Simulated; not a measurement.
# W: energies, forces and stress near the listed structure, part 2 of 2

How do energy, forces, pressure and gap of W change under random distortions, further strains and shifts, distortions that keep the symmetry? Each case is one self-consistent run.

DFT PBEsol, scalar-relativistic, plane waves, PAW. The steps go on from the part before.

## Step 6: Changed: mp_grid.grid [27, 27, 27], dr2_threshold 1.0e-05

Input file input.yaml:

```yaml
crystal:
  lattice:
    - [0.0, 2.1298151, 2.1298151]
    - [2.1298151, 0.0, 2.1298151]
    - [2.1298151, 2.1298151, 0.0]
  atoms:
    - { symbol: W, position: [0.0, 0.0, 0.0] }
basis:
  ecutwfc: 420
kpoints:
  mp_grid: { grid: [27, 27, 27] }
hamiltonian:
  xc: pbesol
scf:
  occupations: { method: gaussian, width: 0.1 }
  convergence: { dr2_threshold: 1.0e-05 }
output:
  forces: true
  eigenvalues: true
  stress: true
```

The run is started by

```bash
dft run input.yaml --threads 1 --pin off --max-ram 1331MiB --backend cpu --events-out ev --progress --plain --runs-dir out
```

Log (excerpt; [...] marks lines left out):

```text
Warning: scf.convergence.dr2_threshold = 1e-5 eV is looser than this run's default, which is 1e-7 eV or tighter. The error in the forces grows as the threshold's square root, so leave the key out unless less accurate forces are enough
Warning: output.stress: scf.convergence.dr2_threshold = 1e-5 eV is looser than the 1e-10 eV advised for a printed stress (1e-10 eV for each atom of the cell: 1). What an SCF threshold leaves in a stress goes as its square root, and in the free energy as the threshold itself, and one [...]
Warning: RAYON_NUM_THREADS=1 ignored (pool sized by the plan → 1); use --threads N
[...]
Pseudopotentials: kind: paw
Pseudopotential: W, paw, valence charge 14, recommended cutoff 420 eV (normal), W.paw
Functional definition: PBEsol
[...]
Crystal: 1 atoms, lattice volume = 19.322 Å³
Basis set: ecut = 420 eV, 339 PW (Γ), exchange–correlation on 48×48×48 points (8 copies of the dense FFT grid, shifted against one another)
Bands: 11, of which v1, the nominal top of the filled ones, is band 7 counted from 1 (6 counted from 0)
Symmetry: 48 space group operations
Space group: Fm-3m (ITA 225), of the structure as read, at distance tolerance 2.7e-5 Å
k-points: 560 of 19683
[...]
SCF iter   1: F=—  HF=-10255.597190 eV  |F-HF|=—  |Δ(HF+E_count)|=         —  Δρ=3.39e-3  dr2=1.25e-3  ethr=1.77e-3  ⟨swp⟩=5.0  Hψ=33283  notcnv=0
[...]
SCF iter   6: F=-10255.596969 eV  HF=-10255.596969 eV  |F-HF|=1.98e-10  |Δ(HF+E_count)|=   2.54e-9  Δρ=1.89e-6  dr2=2.78e-10  ethr=3.16e-11  ⟨swp⟩=1.2  Hψ=17383  notcnv=0
[...]
SCF converged after 6 iterations
Free energy (F): -10255.596969 eV
[...]
E sigma→0 (E₀):  -10255.592867 eV
Entropy (-TS):   -0.008205 eV (-8.205 meV/atom)
Fermi energy:    17.412423 eV
[...]
--- Forces (eV/Å), atoms counted from 1 ---
  atom   1  W     -0.00000000    -0.00000000     0.00000000
[...]
--- Stress (GPa, compression-positive) ---
      -38.655952      -0.000000       0.000000
       -0.000000     -38.655952       0.000000
        0.000000      -0.000000     -38.655952
  P = ⅓ Tr σ = -38.6560 GPa (-386.560 kbar)
--- Band table (eV; the first three rows and the last of 560) ---
  k-point 0: bands = ["-56.4949", "-20.3101", "-20.3101", "-20.3101", "9.2778", "16.9974", "16.9974", "16.9974", "19.4483", "19.4483", "29.9687"]
[...]
```

Wall time 17 s (1 thread of an x86-64 CPU, shared host); peak memory 0.42 GiB.

| run | ending | energy change | pressure (GPa) | gap (eV) | force (eV/Å) | cycles | time |
| --- | --- | --- | --- | --- | --- | --- | --- |
| step 5 | converged | 0 | -38.8 | 0.00 | 0.00 | 6 | 7.6 s |
| variant | converged | +0.1 meV/atom | -38.7 | 0.00 | 0.00 | 6 | 17 s |

Changing the k-point mesh and convergence setting leaves the energy as it was (+0.1 meV/atom). Cost: 17 s against 7.6 s.

## Step 7: A distortion of lower symmetry

Against the listed cell: strain xx, yy, zz, yz, xz, xy = +0.9, +0.3, +0.4, +0.0, +0.0, +6.0 %.

Input file input.yaml:

```yaml
crystal:
  lattice:
    - [0.1218, 2.0363133, 2.0391147]
    - [2.0487978, 0.1218, 2.0391147]
    - [2.1705978, 2.1581133, 0.0]
  atoms:
    - { symbol: W, position: [0.0, 0.0, 0.0] }
basis:
  ecutwfc: 420
kpoints:
  mp_grid: { grid: [16, 16, 16] }
hamiltonian:
  xc: pbesol
scf:
  occupations: { method: gaussian, width: 0.1 }
output:
  forces: true
  stress: true
  eigenvalues: true
  populations: true
```

The run is started by

```bash
dft run input.yaml --threads 1 --pin off --max-ram 1331MiB --backend cpu --events-out ev --progress --plain --runs-dir out
```

Log (excerpt; [...] marks lines left out):

```text
Warning: RAYON_NUM_THREADS=1 ignored (pool sized by the plan → 1); use --threads N
[...]
[... 3 set-up lines as earlier in the session ...]
[...]
Crystal: 1 atoms, lattice volume = 16.954 Å³
Basis set: ecut = 420 eV, 323 PW (Γ), exchange–correlation on 40×40×48 points (8 copies of the dense FFT grid, shifted against one another)
Bands: 11, of which v1, the nominal top of the filled ones, is band 7 counted from 1 (6 counted from 0)
Symmetry: 4 space group operations
Space group: C2/m (ITA 12), of the structure as read, at distance tolerance 2.6e-5 Å
k-points: 1098 of 4096
[...]
SCF iter   1: F=—  HF=-10256.063340 eV  |F-HF|=—  |Δ(HF+E_count)|=         —  Δρ=5.41e-3  dr2=1.89e-3  ethr=1.77e-3  ⟨swp⟩=5.0  Hψ=64278  notcnv=0
[...]
SCF iter   6: F=-10256.062613 eV  HF=-10256.062613 eV  |F-HF|=4.50e-9  |Δ(HF+E_count)|=   2.33e-8  Δρ=8.65e-6  dr2=6.16e-9  ethr=4.28e-10  ⟨swp⟩=3.0  Hψ=40603  notcnv=0
[...]
SCF converged after 6 iterations
Free energy (F): -10256.062613 eV
[...]
E sigma→0 (E₀):  -10256.060453 eV
Entropy (-TS):   -0.004321 eV (-4.321 meV/atom)
Fermi energy:    20.495512 eV
[...]
--- Forces (eV/Å), atoms counted from 1 ---
  atom   1  W      0.00000000     0.00000000     0.00000000
[...]
--- Stress (GPa, compression-positive) ---
      -14.663694       1.130582      -0.000000
        1.130582     -15.639301      -0.000000
       -0.000000      -0.000000     -11.948661
  P = ⅓ Tr σ = -14.0839 GPa (-140.839 kbar)
--- Band table (eV; the first three rows and the last of 1098) ---
  k-point 0: bands = ["-53.3187", "-17.1409", "-17.0390", "-16.8170", "11.5224", "18.8178", "19.4568", "20.9038", "22.9045", "22.9913", "33.0298"]
[...]
--- Löwdin populations: 1 site ---
  site symbol       q [e]
     0      W     13.8591
  spilling = 0.010064 (of n_electrons = 14.000000)
```

Run time: 37 s. Hardware: 1 thread of an x86-64 CPU, shared host; peak memory 0.49 GiB.

Site by site:

| atom | Löwdin electrons |
| --- | --- |
| W1 | 13.86 |

## Step 8: A change within the space group

What differs from the listed cell: strain xx, yy, zz, yz, xz, xy = -2.6, -2.6, -2.6, +0.0, +0.0, +0.0 %.

Input file input.yaml:

```yaml
crystal:
  lattice:
    - [0.0, 1.9781335, 1.9781335]
    - [1.9781335, 0.0, 1.9781335]
    - [1.9781335, 1.9781335, 0.0]
  atoms:
    - { symbol: W, position: [0.0, 0.0, 0.0] }
basis:
  ecutwfc: 420
kpoints:
  mp_grid: { grid: [18, 18, 18] }
hamiltonian:
  xc: pbesol
scf:
  occupations: { method: gaussian, width: 0.1 }
output:
  forces: true
  stress: true
  eigenvalues: true
```

The run is started by

```bash
dft run input.yaml --threads 1 --pin off --max-ram 1331MiB --backend cpu --events-out ev --progress --plain --runs-dir out
```

Log (excerpt; [...] marks lines left out):

```text
Warning: RAYON_NUM_THREADS=1 ignored (pool sized by the plan → 1); use --threads N
[...]
[... 3 set-up lines as earlier in the session ...]
[...]
Crystal: 1 atoms, lattice volume = 15.481 Å³
Basis set: ecut = 420 eV, 307 PW (Γ), exchange–correlation on 40×40×40 points (8 copies of the dense FFT grid, shifted against one another)
Bands: 11, of which v1, the nominal top of the filled ones, is band 7 counted from 1 (6 counted from 0)
[... 2 set-up lines as earlier in the session ...]
k-points: 195 of 5832
[...]
SCF iter   1: F=—  HF=-10256.059470 eV  |F-HF|=—  |Δ(HF+E_count)|=         —  Δρ=3.67e-3  dr2=1.45e-3  ethr=1.77e-3  ⟨swp⟩=5.0  Hψ=11459  notcnv=0
[...]
SCF iter   6: F=-10256.058827 eV  HF=-10256.058827 eV  |F-HF|=3.64e-12  |Δ(HF+E_count)|=  9.64e-10  Δρ=3.98e-7  dr2=1.02e-11  ethr=1.83e-11  ⟨swp⟩=2.1  Hψ=6544  notcnv=0
[...]
SCF converged after 6 iterations
Free energy (F): -10256.058827 eV
[...]
E sigma→0 (E₀):  -10256.056053 eV
Entropy (-TS):   -0.005548 eV (-5.548 meV/atom)
Fermi energy:    22.556712 eV
[...]
--- Forces (eV/Å), atoms counted from 1 ---
  atom   1  W     -0.00000000    -0.00000000    -0.00000000
[...]
--- Stress (GPa, compression-positive) ---
       10.068212       0.000000       0.000000
        0.000000      10.068212      -0.000000
       -0.000000       0.000000      10.068212
  P = ⅓ Tr σ = 10.0682 GPa (100.682 kbar)
--- Band table (eV; the first three rows and the last of 195) ---
  k-point 0: bands = ["-50.8792", "-14.4542", "-14.4542", "-14.4542", "13.2811", "21.9287", "21.9287", "21.9287", "25.3195", "25.3195", "35.4626"]
[...]
```

Wall time 5.5 s (1 thread of an x86-64 CPU, shared host); peak memory 0.32 GiB.

## Step 9: Changing settings: mp_grid.shift [0.5, 0.5, 0.5]

input.yaml, as its differences from that of step 8:

```diff
@@ -10,3 +10,3 @@
 kpoints:
-  mp_grid: { grid: [18, 18, 18] }
+  mp_grid: { grid: [18, 18, 18], shift: [0.5, 0.5, 0.5] }
 hamiltonian:
@@ -17,3 +17,3 @@
   forces: true
+  eigenvalues: true
   stress: true
-  eigenvalues: true
```

The run is started by

```bash
dft run input.yaml --threads 1 --pin off --max-ram 1331MiB --backend cpu --events-out ev --progress --plain --runs-dir out
```

Log (excerpt; [...] marks lines left out):

```text
Warning: crystal.symmetry: narrowed to the stabiliser of the k-point mesh — unitary ops 48 → 12; excluded 36 operations that carry a point of the 18×18×18 mesh (shift [0.5, 0.5, 0.5]) off the mesh (the run samples exactly the mesh kpoints.mp_grid names, as under crystal.symmetry.detect: [...]
Warning: RAYON_NUM_THREADS=1 ignored (pool sized by the plan → 1); use --threads N
[...]
[... 3 set-up lines as earlier in the session ...]
[...]
Crystal: 1 atoms, lattice volume = 15.481 Å³
Basis set: ecut = 420 eV, 307 PW (Γ), exchange–correlation on 40×40×40 points (8 copies of the dense FFT grid, shifted against one another)
Bands: 11, of which v1, the nominal top of the filled ones, is band 7 counted from 1 (6 counted from 0)
Symmetry: 12 space group operations
k-points: 570 of 5832
[...]
SCF iter   1: F=—  HF=-10256.058832 eV  |F-HF|=—  |Δ(HF+E_count)|=         —  Δρ=3.80e-3  dr2=1.62e-3  ethr=1.77e-3  ⟨swp⟩=5.0  Hψ=33494  notcnv=0
[...]
SCF iter   6: F=-10256.058148 eV  HF=-10256.058148 eV  |F-HF|=1.31e-10  |Δ(HF+E_count)|=   2.29e-9  Δρ=1.32e-6  dr2=1.64e-10  ethr=3.95e-11  ⟨swp⟩=2.1  Hψ=19365  notcnv=0
[...]
SCF converged after 6 iterations
Free energy (F): -10256.058148 eV
[...]
E sigma→0 (E₀):  -10256.055195 eV
Entropy (-TS):   -0.005906 eV (-5.906 meV/atom)
Fermi energy:    22.560694 eV
[...]
--- Forces (eV/Å), atoms counted from 1 ---
  atom   1  W      0.00000000    -0.00000000    -0.00000000
[...]
--- Stress (GPa, compression-positive) ---
        9.955351       0.042448       0.042448
        0.042448       9.955351       0.042448
        0.042448       0.042448       9.955351
  P = ⅓ Tr σ = 9.9554 GPa (99.554 kbar)
--- Band table (eV; the first three rows and the last of 570) ---
  k-point 0: bands = ["-50.8751", "-14.4651", "-14.4519", "-14.4519", "13.3180", "21.8996", "21.9482", "21.9482", "25.3035", "25.3035", "35.5371"]
[...]
```

Run time: 14 s. Hardware: 1 thread of an x86-64 CPU, shared host; peak memory 0.39 GiB.

| run | ending | energy change | pressure (GPa) | gap (eV) | force (eV/Å) | cycles | time |
| --- | --- | --- | --- | --- | --- | --- | --- |
| step 8 | converged | 0 | 10.1 | 0.00 | 0.00 | 6 | 5.5 s |
| variant | converged | +0.7 meV/atom | 10.0 | 0.00 | 0.00 | 6 | 14 s |

Changing the k-point mesh moves the energy by +0.7 meV/atom. The energy is not variational in the mesh, so the sign tells nothing. Cost: 14 s against 5.5 s.

## Step 10: Summary of results

This closing draws on all 2 parts.

| step | case | energy (meV/atom) | pressure (GPa) | largest force (eV/Å) | gap on the mesh (eV) |
| --- | --- | --- | --- | --- | --- |
| 2 | a change within the space group | +0.0 | 3.4 | 0.00 | 0.00 |
| 4 | a random distortion, cell strained | +5.0* | -5.8 | 0.00 | 0.00 |
| 5 | a change within the space group | +476.1 | -38.8 | 0.00 | 0.00 |
| 7 | a distortion of lower symmetry | +8.6* | -14.1 | 0.00 | 0.00 |
| 8 | a change within the space group | +13.0 | 10.1 | 0.00 | 0.00 |

Energies are counted from step 2, with the smearing taken to zero; a star marks another k mesh, which can shift energies by itself, so starred rows don't rank against the others. A gap of 0.00 means none on the mesh at this level.

With one atom in the cell, moving it shifts the whole crystal, so no force arises from that. The distorted cells of the listed formula and level show no gap on the mesh. The runs treat W without spin-orbit coupling.
